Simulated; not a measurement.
# H12O4Si4Ti: one molecule under many settings

Aim: run H12O4Si4Ti under a spread of inputs, and see what each costs and gives.

The runs use an electronic-structure code, Gaussian basis; the settings change from run to run.

## (1) The molecule

The structure was relaxed beforehand with PBE0-D4 in a triple-zeta def2 set.

SMILES `[SiH3][O][Ti]([O][SiH3])([O][SiH3])[O][SiH3]`, 21 atoms, charge 0, spin multiplicity 1.

Atoms are counted from 1 here; the program's logs count them from 0.

Bond lengths: Si1–O2 1.637 Å, Si1–H10 1.486 Å, Si1–H11 1.486 Å, Si1–H12 1.486 Å, O2–Ti3 1.787 Å, Ti3–O4 1.787 Å, Ti3–O6 1.787 Å, Ti3–O8 1.787 Å, O4–Si5 1.637 Å, Si5–H13 1.486 Å, Si5–H14 1.486 Å, Si5–H15 1.486 Å, O6–Si7 1.637 Å, Si7–H16 1.486 Å, Si7–H17 1.486 Å, Si7–H18 1.486 Å, O8–Si9 1.637 Å, Si9–H19 1.486 Å and more. Angles: O2–Si1–H10 109.5°, O2–Si1–H11 109.5°, O2–Si1–H12 109.5°, H10–Si1–H11 109.4°, H10–Si1–H12 109.4°, H11–Si1–H12 109.4°, Si1–O2–Ti3 179.8°, O2–Ti3–O4 109.5°, O2–Ti3–O6 109.5°, O2–Ti3–O8 109.5°, O4–Ti3–O6 109.5°, O4–Ti3–O8 109.5°, O6–Ti3–O8 109.5°, Ti3–O4–Si5 179.9°, O4–Si5–H13 109.5°, O4–Si5–H14 109.5°, O4–Si5–H15 109.5°, H13–Si5–H14 109.4° and more.

## (2) B97M-V/cc-pVTZ-DK

The input, in.yaml:

```yaml
crystal:
  periodic: [false, false, false]
  atoms:
    - {symbol: Si, position_ang: [2.404259, 1.474476, -1.930561]}
    - {symbol: O, position_ang: [1.250832, 0.772627, -1.005127]}
    - {symbol: Ti, position_ang: [-0.006768, 0.000563, 0.002563]}
    - {symbol: O, position_ang: [-0.853529, -1.248238, -0.954823]}
    - {symbol: Si, position_ang: [-1.632195, -2.390196, -1.831764]}
    - {symbol: O, position_ang: [-1.180204, 1.236045, 0.540827]}
    - {symbol: Si, position_ang: [-2.253133, 2.369022, 1.035399]}
    - {symbol: O, position_ang: [0.756013, -0.758191, 1.429290]}
    - {symbol: Si, position_ang: [1.457611, -1.451242, 2.735754]}
    - {symbol: H, position_ang: [2.126127, 2.928730, -2.053468]}
    - {symbol: H, position_ang: [2.402326, 0.855930, -3.281372]}
    - {symbol: H, position_ang: [3.735093, 1.278171, -1.299988]}
    - {symbol: H, position_ang: [-3.076719, -2.053198, -1.915905]}
    - {symbol: H, position_ang: [-1.471985, -3.714420, -1.177468]}
    - {symbol: H, position_ang: [-1.057288, -2.443485, -3.200676]}
    - {symbol: H, position_ang: [-1.859479, 3.695840, 0.495080]}
    - {symbol: H, position_ang: [-2.267564, 2.425422, 2.519950]}
    - {symbol: H, position_ang: [-3.609675, 2.017949, 0.541633]}
    - {symbol: H, position_ang: [0.903456, -0.848888, 3.975655]}
    - {symbol: H, position_ang: [2.925274, -1.224946, 2.690448]}
    - {symbol: H, position_ang: [1.183150, -2.911374, 2.731353]}
basis:
  gaussian: {orbitals: cc-pVTZ-DK}
hamiltonian: {xc: {name: B97M-V}}
output: {forces: true}
```

Run with:

```console
$ dft run in.yaml --threads 4 --pin off --events-out ev --progress --plain --max-ram 46080MiB --backend cuda --devices 0, --max-vram 37GiB
```

Standard output, shortened:

```text
Functional definition: B97M-V
  name "B97M-V"
  cite "Mardirossian & Head-Gordon, J. Chem. Phys. 142, 074111 (2015) doi:10.1063/1.4907719"
  cite "Becke, J. Chem. Phys. 107, 8554 (1997) doi:10.1063/1.475007"
  cite "Vydrov & Van Voorhis, J. Chem. Phys. 133, 244103 (2010) doi:10.1063/1.3521275"
  # Of w^i u^j: cxij and so on, Table III.
[...]
  gx(w, u) = cx00 + cx01*u + cx02*u^2 + (cx10 + cx11*u)*w
  gss(w, u) = css00 + css02*u^2 + css10*w + (css32*w^3 + css42*w^4)*u^2
  gos(w, u) = cos00 + cos01*u + cos03*u^3 + cos10*w + cos32*w^3*u^2
[...]
      + integral(e_c_pw_mod_opposite_spin*gos(b97_w_opposite, b97_u_opposite)) + vv10(b, c)
2954 factors; their error is unknown
[...]
mean field -63197.81236998 eV, -2322.4767675812 hartree, gradient 1.3e-5 eV, S^2 0.000000; 0 other end points of the search recorded, 0 dependent functions left out
[...]
reference -63197.81248834 eV, -2322.4767719306 hartree; 61, 61 occupied and 431, 431 virtual orbitals, 2954 factors
Total energy: -63197.81248834 eV, -2322.4767719306 hartree
Relativity: scalar
Atom 0 at     2.404259     1.474476    -1.930561 Å, force    -0.017111    -0.009837     0.013376 eV/Å
Atom 1 at     1.250832     0.772627    -1.005127 Å, force     0.186950     0.114285    -0.149821 eV/Å
Atom 2 at    -0.006768     0.000563     0.002563 Å, force     0.000087     0.000010    -0.000023 eV/Å
[...]
Atom 5 at    -1.180204     1.236045     0.540827 Å, force    -0.174234     0.183524     0.080120 eV/Å
Atom 6 at    -2.253133     2.369022     1.035399 Å, force     0.016233    -0.016411    -0.007725 eV/Å
Atom 7 at     0.756013    -0.758191     1.429290 Å, force     0.113517    -0.112424     0.211901 eV/Å
Atom 8 at     1.457611    -1.451242     2.735754 Å, force    -0.010769     0.009510    -0.019170 eV/Å
Atom 9 at     2.126127     2.928730    -2.053468 Å, force     0.018315    -0.039630    -0.003671 eV/Å
Atom 10 at     2.402326     0.855930    -3.281372 Å, force     0.009631     0.024984     0.034081 eV/Å
Atom 11 at     3.735093     1.278171    -1.299988 Å, force    -0.031655     0.011997    -0.027143 eV/Å
Atom 12 at    -3.076719    -2.053198    -1.915905 Å, force     0.038361    -0.019699    -0.005028 eV/Å
Atom 13 at    -1.471985    -3.714420    -1.177468 Å, force    -0.011220     0.031883    -0.027732 eV/Å
Atom 14 at    -1.057288    -2.443485    -3.200676 Å, force    -0.024466    -0.007675     0.035149 eV/Å
Atom 15 at    -1.859479     3.695840     0.495080 Å, force    -0.021294    -0.031984     0.021015 eV/Å
Atom 16 at    -2.267564     2.425422     2.519950 Å, force    -0.008758     0.007672    -0.041879 eV/Å
Atom 17 at    -3.609675     2.017949     0.541633 Å, force     0.033054     0.020362     0.019648 eV/Å
Atom 18 at     0.903456    -0.848888     3.975655 Å, force     0.023218    -0.024252    -0.027549 eV/Å
Atom 19 at     2.925274    -1.224946     2.690448 Å, force    -0.039685    -0.012747     0.012402 eV/Å
Atom 20 at     1.183150    -2.911374     2.731353 Å, force     0.014494     0.039826     0.010889 eV/Å
Dipole moment:     0.000180     0.000072    -0.000053 e Å
```

Run time: 7.5 s. Hardware: 1 × H100 (card shared with other runs) with 4 threads of AMD EPYC 7R13, shared host; peak host memory 1.3 GiB.

Largest force 0.266 eV/Å, dipole 0.00 D.

## (3) B2PLYP/def2-SVPD

This run has atoms shaken by 0.15 Å, the search for lower states set to light.

The input, in.yaml:

```yaml
crystal:
  periodic: [false, false, false]
  atoms:
    - {symbol: Si, position_ang: [2.224217, 1.269528, -1.908921]}
    - {symbol: O, position_ang: [1.498326, 0.960156, -1.015064]}
    - {symbol: Ti, position_ang: [0.032173, 0.077821, -0.097708]}
    - {symbol: O, position_ang: [-0.893138, -1.279214, -0.971520]}
    - {symbol: Si, position_ang: [-1.798398, -2.441073, -1.919525]}
    - {symbol: O, position_ang: [-1.206392, 1.066687, 0.483244]}
    - {symbol: Si, position_ang: [-2.426647, 2.296261, 1.067408]}
    - {symbol: O, position_ang: [0.843798, -0.495646, 1.511326]}
    - {symbol: Si, position_ang: [1.238919, -1.545771, 2.734096]}
    - {symbol: H, position_ang: [2.131074, 2.681595, -2.175695]}
    - {symbol: H, position_ang: [2.264463, 0.608681, -3.399994]}
    - {symbol: H, position_ang: [3.683285, 1.342567, -1.566475]}
    - {symbol: H, position_ang: [-3.241579, -1.956407, -2.260096]}
    - {symbol: H, position_ang: [-1.378397, -3.727523, -1.511666]}
    - {symbol: H, position_ang: [-1.059713, -2.603070, -3.212186]}
    - {symbol: H, position_ang: [-2.069006, 3.749765, 0.437736]}
    - {symbol: H, position_ang: [-2.513321, 2.407111, 2.517249]}
    - {symbol: H, position_ang: [-3.534112, 1.940702, 0.802442]}
    - {symbol: H, position_ang: [0.755579, -0.822041, 3.809248]}
    - {symbol: H, position_ang: [3.090431, -1.368261, 2.750509]}
    - {symbol: H, position_ang: [0.954264, -2.852897, 2.631877]}
basis:
  gaussian: {orbitals: def2-SVPD}
hamiltonian: {xc: {name: B2PLYP}}
scf: {lower_state_search: light}
```

The command is unchanged.

Standard output, shortened:

```text
Functional definition: B2PLYP
  name "B2PLYP"
  cite "Grimme, J. Chem. Phys. 124, 034108 (2006) doi:10.1063/1.2148954"
  cite "Becke, Phys. Rev. A 38, 3098 (1988) doi:10.1103/PhysRevA.38.3098"
  cite "Lee, Yang & Parr, Phys. Rev. B 37, 785 (1988) doi:10.1103/PhysRevB.37.785"
[...]
3113 factors; integrals over basis functions are off by at most 1.1e-3 eV
[...]
mean field -62947.77878952 eV, -2313.2882029778 hartree, gradient 4.0e-6 eV, S^2 0.000000; 0 other end points of the search recorded, 0 dependent functions left out
29 core orbitals not correlated: weight in the atoms' cores, before any rotation towards them, 0.999 or more for the frozen orbitals, at most 0.001 for the correlated occupied ones
reference -62947.77911708 eV, -2313.2882150155 hartree; 32, 32 occupied and 257, 257 virtual orbitals, 3113 factors
second order -53.14989535 eV of doubles, -0.00000000 eV of singles
Total energy: -62962.12958882 eV, -2313.8155851250 hartree
```

Wall time 2.8 s (1 × H100 (card shared with other runs) with 4 threads of AMD EPYC 7R13, shared host); peak host memory 1.8 GiB.

## (4) PBE0/6-31G

The input, in.yaml:

```yaml
crystal:
  periodic: [false, false, false]
  atoms:
    - {symbol: Si, position_ang: [2.404259, 1.474476, -1.930561]}
    - {symbol: O, position_ang: [1.250832, 0.772627, -1.005127]}
    - {symbol: Ti, position_ang: [-0.006768, 0.000563, 0.002563]}
    - {symbol: O, position_ang: [-0.853529, -1.248238, -0.954823]}
    - {symbol: Si, position_ang: [-1.632195, -2.390196, -1.831764]}
    - {symbol: O, position_ang: [-1.180204, 1.236045, 0.540827]}
    - {symbol: Si, position_ang: [-2.253133, 2.369022, 1.035399]}
    - {symbol: O, position_ang: [0.756013, -0.758191, 1.429290]}
    - {symbol: Si, position_ang: [1.457611, -1.451242, 2.735754]}
    - {symbol: H, position_ang: [2.126127, 2.928730, -2.053468]}
    - {symbol: H, position_ang: [2.402326, 0.855930, -3.281372]}
    - {symbol: H, position_ang: [3.735093, 1.278171, -1.299988]}
    - {symbol: H, position_ang: [-3.076719, -2.053198, -1.915905]}
    - {symbol: H, position_ang: [-1.471985, -3.714420, -1.177468]}
    - {symbol: H, position_ang: [-1.057288, -2.443485, -3.200676]}
    - {symbol: H, position_ang: [-1.859479, 3.695840, 0.495080]}
    - {symbol: H, position_ang: [-2.267564, 2.425422, 2.519950]}
    - {symbol: H, position_ang: [-3.609675, 2.017949, 0.541633]}
    - {symbol: H, position_ang: [0.903456, -0.848888, 3.975655]}
    - {symbol: H, position_ang: [2.925274, -1.224946, 2.690448]}
    - {symbol: H, position_ang: [1.183150, -2.911374, 2.731353]}
basis:
  gaussian: {orbitals: 6-31G}
hamiltonian: {xc: {name: PBE0}}
output: {forces: true}
```

Run with:

```console
$ dft run in.yaml --threads 4 --pin off --events-out ev --progress --plain --max-ram 46080MiB --backend cpu
```

Standard output, shortened:

```text
Functional definition: PBE0
  name "PBE0"
  cite "Adamo & Barone, J. Chem. Phys. 110, 6158 (1999) doi:10.1063/1.478522"
  cite "Perdew, Burke & Ernzerhof, Phys. Rev. Lett. 77, 3865 (1996) doi:10.1103/PhysRevLett.77.3865"
  parent pbe
[...]
1648 factors; integrals over basis functions are off by at most 1.7e-4 eV
[...]
mean field -62980.75290513 eV, -2314.4999793758 hartree, gradient 1.4e-5 eV, S^2 0.000000; 0 other end points of the search recorded, 0 dependent functions left out
[...]
reference -62980.75296594 eV, -2314.4999816105 hartree; 61, 61 occupied and 80, 80 virtual orbitals, 1648 factors
Total energy: -62980.75296594 eV, -2314.4999816105 hartree
Atom 0 at     2.404259     1.474476    -1.930561 Å, force     1.412350     0.861514    -1.133429 eV/Å
Atom 1 at     1.250832     0.772627    -1.005127 Å, force    -1.736025    -1.058888     1.392836 eV/Å
[...]
Atom 11 at     3.735093     1.278171    -1.299988 Å, force     0.355993    -0.011751     0.099981 eV/Å
Atom 12 at    -3.076719    -2.053198    -1.915905 Å, force    -0.364181     0.023419    -0.060414 eV/Å
Atom 13 at    -1.471985    -3.714420    -1.177468 Å, force     0.000171    -0.353531     0.107346 eV/Å
Atom 14 at    -1.057288    -2.443485    -3.200676 Å, force     0.093929    -0.065261    -0.351716 eV/Å
Atom 15 at    -1.859479     3.695840     0.495080 Å, force     0.039054     0.353764    -0.099349 eV/Å
Atom 16 at    -2.267564     2.425422     2.519950 Å, force    -0.053667     0.065727     0.360113 eV/Å
Atom 17 at    -3.609675     2.017949     0.541633 Å, force    -0.358130    -0.026694    -0.088720 eV/Å
Atom 18 at     0.903456    -0.848888     3.975655 Å, force    -0.092764     0.104551     0.342492 eV/Å
Atom 19 at     2.925274    -1.224946     2.690448 Å, force     0.365912     0.019063     0.050874 eV/Å
Atom 20 at     1.183150    -2.911374     2.731353 Å, force    -0.029307    -0.363401     0.059935 eV/Å
Dipole moment:     0.000655     0.000048    -0.000235 e Å
```

It took 7 s on 4 threads of AMD EPYC 7R13, shared host; peak memory 0.56 GiB.

Largest force 2.465 eV/Å, dipole 0.00 D.

## (5) B97/def2-TZVPD

Set apart from the defaults: a grid of angular degree 23.

in.yaml, as its differences from that of step 4:

```diff
@@ -25,4 +25,4 @@
 basis:
-  gaussian: {orbitals: 6-31G}
-hamiltonian: {xc: {name: PBE0}}
+  gaussian: {orbitals: def2-TZVPD, final_grid: {core_spheres: 8, valence_spheres: 7, degree: 23}}
+hamiltonian: {xc: {name: B97}}
 output: {forces: true}
```

Run with:

```console
$ dft run in.yaml --threads 4 --pin off --events-out ev --progress --plain --max-ram 46080MiB --backend cuda --devices 0, --max-vram 37GiB
```

Standard output, shortened:

```text
Functional definition: B97
  name "B97"
  cite "Becke, J. Chem. Phys. 107, 8554 (1997) doi:10.1063/1.475007"
[...]
      + integral(e_c_pw_opposite_spin*poly(b97_u_opposite, cos0, cos1, cos2))
2991 factors; their error is unknown
[...]
mean field -63014.96924413 eV, -2315.7574066416 hartree, gradient 2.2e-5 eV, S^2 0.000000; 0 other end points of the search recorded, 0 dependent functions left out
[...]
reference -63014.96930902 eV, -2315.7574090263 hartree; 61, 61 occupied and 427, 427 virtual orbitals, 2991 factors
Total energy: -63014.96930902 eV, -2315.7574090263 hartree
Atom 0 at     2.404259     1.474476    -1.930561 Å, force     0.155781     0.095267    -0.125331 eV/Å
Atom 1 at     1.250832     0.772627    -1.005127 Å, force     0.160956     0.099262    -0.128858 eV/Å
Atom 2 at    -0.006768     0.000563     0.002563 Å, force    -0.000015     0.000017     0.000017 eV/Å
[...]
Atom 11 at     3.735093     1.278171    -1.299988 Å, force    -0.003603     0.006076    -0.010856 eV/Å
Atom 12 at    -3.076719    -2.053198    -1.915905 Å, force     0.006980    -0.009685    -0.005160 eV/Å
Atom 13 at    -1.471985    -3.714420    -1.177468 Å, force    -0.005950     0.003965    -0.011005 eV/Å
Atom 14 at    -1.057288    -2.443485    -3.200676 Å, force    -0.009733    -0.006561     0.005642 eV/Å
Atom 15 at    -1.859479     3.695840     0.495080 Å, force    -0.010126    -0.004015     0.007672 eV/Å
Atom 16 at    -2.267564     2.425422     2.519950 Å, force    -0.006915     0.006639    -0.008983 eV/Å
Atom 17 at    -3.609675     2.017949     0.541633 Å, force     0.004222     0.010019     0.007344 eV/Å
Atom 18 at     0.903456    -0.848888     3.975655 Å, force     0.009129    -0.009064    -0.001879 eV/Å
Atom 19 at     2.925274    -1.224946     2.690448 Å, force    -0.007608    -0.006180     0.008702 eV/Å
Atom 20 at     1.183150    -2.911374     2.731353 Å, force     0.006775     0.007884     0.008131 eV/Å
Dipole moment:     0.000213     0.000066    -0.000067 e Å
```

Run time: 2.8 s. Hardware: 1 × H100 (card shared with other runs) with 4 threads of AMD EPYC 7R13, shared host; peak host memory 1.3 GiB.

Largest force 0.229 eV/Å, dipole 0.00 D.

## (6) HF/def2-TZVPP

This run has coordinates scaled by 0.96, density fitting with def2-universal-jkfit.

The input, in.yaml:

```yaml
crystal:
  periodic: [false, false, false]
  atoms:
    - {symbol: Si, position_ang: [2.308089, 1.415497, -1.853338]}
    - {symbol: O, position_ang: [1.200798, 0.741722, -0.964922]}
    - {symbol: Ti, position_ang: [-0.006497, 0.000541, 0.002460]}
    - {symbol: O, position_ang: [-0.819388, -1.198308, -0.916630]}
    - {symbol: Si, position_ang: [-1.566908, -2.294588, -1.758493]}
    - {symbol: O, position_ang: [-1.132996, 1.186604, 0.519194]}
    - {symbol: Si, position_ang: [-2.163008, 2.274262, 0.993983]}
    - {symbol: O, position_ang: [0.725773, -0.727863, 1.372118]}
    - {symbol: Si, position_ang: [1.399307, -1.393192, 2.626324]}
    - {symbol: H, position_ang: [2.041081, 2.811581, -1.971330]}
    - {symbol: H, position_ang: [2.306233, 0.821693, -3.150117]}
    - {symbol: H, position_ang: [3.585689, 1.227044, -1.247989]}
    - {symbol: H, position_ang: [-2.953650, -1.971071, -1.839269]}
    - {symbol: H, position_ang: [-1.413105, -3.565843, -1.130369]}
    - {symbol: H, position_ang: [-1.014996, -2.345745, -3.072649]}
    - {symbol: H, position_ang: [-1.785100, 3.548007, 0.475277]}
    - {symbol: H, position_ang: [-2.176861, 2.328405, 2.419152]}
    - {symbol: H, position_ang: [-3.465288, 1.937231, 0.519968]}
    - {symbol: H, position_ang: [0.867318, -0.814933, 3.816628]}
    - {symbol: H, position_ang: [2.808263, -1.175948, 2.582830]}
    - {symbol: H, position_ang: [1.135824, -2.794920, 2.622099]}
basis:
  gaussian: {orbitals: def2-TZVPP, fitting: {mean_field: def2-universal-jkfit}}
hamiltonian: {xc: {name: HF}}
output: {forces: true}
```

Launched as before.

Standard output, shortened:

```text
Functional definition: HF
  name "HF"
  cite "Fock, Z. Phys. 61, 126 (1930) doi:10.1007/BF01340294"
  parent pbe
[...]
1300 factors; integrals over basis functions are off by at most 1.1e0 eV
[...]
mean field -62889.44360008 eV, -2311.1444243070 hartree, gradient 4.7e-5 eV, S^2 0.000000; 0 other end points of the search recorded, 0 dependent functions left out
[...]
reference -62889.44360008 eV, -2311.1444243070 hartree; 61, 61 occupied and 463, 463 virtual orbitals, 1300 factors
Total energy: -62889.44360008 eV, -2311.1444243070 hartree
Atom 0 at     2.308089     1.415497    -1.853338 Å, force     0.685354     0.419073    -0.550096 eV/Å
Atom 1 at     1.200798     0.741722    -0.964922 Å, force     0.747096     0.464814    -0.597260 eV/Å
Atom 2 at    -0.006497     0.000541     0.002460 Å, force    -0.000806     0.000034     0.000372 eV/Å
[...]
Atom 11 at     3.585689     1.227044    -1.247989 Å, force     1.018887    -0.112634     0.419380 eV/Å
Atom 12 at    -2.953650    -1.971071    -1.839269 Å, force    -1.085367     0.196553    -0.099477 eV/Å
Atom 13 at    -1.413105    -3.565843    -1.130369 Å, force     0.083274    -1.013146     0.438396 eV/Å
Atom 14 at    -1.014996    -2.345745    -3.072649 Å, force     0.384768    -0.087869    -1.034697 eV/Å
Atom 15 at    -1.785100     3.548007     0.475277 Å, force     0.240198     1.014645    -0.371903 eV/Å
Atom 16 at    -2.176861     2.328405     2.419152 Å, force    -0.057091     0.089939     1.102405 eV/Å
Atom 17 at    -3.465288     1.937231     0.519968 Å, force    -1.034311    -0.206631    -0.337897 eV/Å
Atom 18 at     0.867318    -0.814933     3.816628 Å, force    -0.372982     0.408991     0.959334 eV/Å
Atom 19 at     2.808263    -1.175948     2.582830 Å, force     1.098936     0.134997     0.023469 eV/Å
Atom 20 at     1.135824    -2.794920     2.622099 Å, force    -0.169313    -1.092731     0.053058 eV/Å
Dipole moment:     0.000128     0.000079    -0.000034 e Å
```

Wall time 2.1 s (1 × H100 (card shared with other runs) with 4 threads of AMD EPYC 7R13, shared host); peak host memory 1 GiB.

Largest force 1.108 eV/Å, dipole 0.00 D.

## (7) CAM-B3LYP/def2-TZVPP

The input, in.yaml:

```yaml
crystal:
  periodic: [false, false, false]
  atoms:
    - {symbol: Si, position_ang: [2.404259, 1.474476, -1.930561]}
    - {symbol: O, position_ang: [1.250832, 0.772627, -1.005127]}
    - {symbol: Ti, position_ang: [-0.006768, 0.000563, 0.002563]}
    - {symbol: O, position_ang: [-0.853529, -1.248238, -0.954823]}
    - {symbol: Si, position_ang: [-1.632195, -2.390196, -1.831764]}
    - {symbol: O, position_ang: [-1.180204, 1.236045, 0.540827]}
    - {symbol: Si, position_ang: [-2.253133, 2.369022, 1.035399]}
    - {symbol: O, position_ang: [0.756013, -0.758191, 1.429290]}
    - {symbol: Si, position_ang: [1.457611, -1.451242, 2.735754]}
    - {symbol: H, position_ang: [2.126127, 2.928730, -2.053468]}
    - {symbol: H, position_ang: [2.402326, 0.855930, -3.281372]}
    - {symbol: H, position_ang: [3.735093, 1.278171, -1.299988]}
    - {symbol: H, position_ang: [-3.076719, -2.053198, -1.915905]}
    - {symbol: H, position_ang: [-1.471985, -3.714420, -1.177468]}
    - {symbol: H, position_ang: [-1.057288, -2.443485, -3.200676]}
    - {symbol: H, position_ang: [-1.859479, 3.695840, 0.495080]}
    - {symbol: H, position_ang: [-2.267564, 2.425422, 2.519950]}
    - {symbol: H, position_ang: [-3.609675, 2.017949, 0.541633]}
    - {symbol: H, position_ang: [0.903456, -0.848888, 3.975655]}
    - {symbol: H, position_ang: [2.925274, -1.224946, 2.690448]}
    - {symbol: H, position_ang: [1.183150, -2.911374, 2.731353]}
basis:
  gaussian: {orbitals: def2-TZVPP}
hamiltonian: {xc: {name: CAM-B3LYP}}
```

The command is unchanged.

Standard output, shortened:

```text
Functional definition: CAM-B3LYP
  name "CAM-B3LYP"
  cite "Yanai, Tew & Handy, Chem. Phys. Lett. 393, 51 (2004) doi:10.1016/j.cplett.2004.06.011"
  cite "Iikura, Tsuneda, Yanai & Hirao, J. Chem. Phys. 115, 3540 (2001) doi:10.1063/1.1383587"
  cite "Becke, Phys. Rev. A 38, 3098 (1988) doi:10.1103/PhysRevA.38.3098"
  cite "Lee, Yang & Parr, Phys. Rev. B 37, 785 (1988) doi:10.1103/PhysRevB.37.785"
  cite "Vosko, Wilk & Nusair, Can. J. Phys. 58, 1200 (1980) doi:10.1139/p80-159"
[...]
  # Exact exchange under (alpha + beta erf(omega r))/r, Becke's under what is left of 1/r.
[...]
2971 factors; their error is unknown
701 factors; integrals over basis functions are off by at most 1.5e-5 eV
[...]
mean field -63024.01049408 eV, -2316.0896664488 hartree, gradient 1.9e-5 eV, S^2 0.000000; 0 other end points of the search recorded, 0 dependent functions left out
reference -63024.01072296 eV, -2316.0896748599 hartree; 61, 61 occupied and 463, 463 virtual orbitals, 2971 factors
Total energy: -63024.01072296 eV, -2316.0896748599 hartree
```

It took 2.8 s on 1 × H100 (card shared with other runs) with 4 threads of AMD EPYC 7R13, shared host; peak host memory 1.1 GiB.

(Part 1 of 2 ends here.)
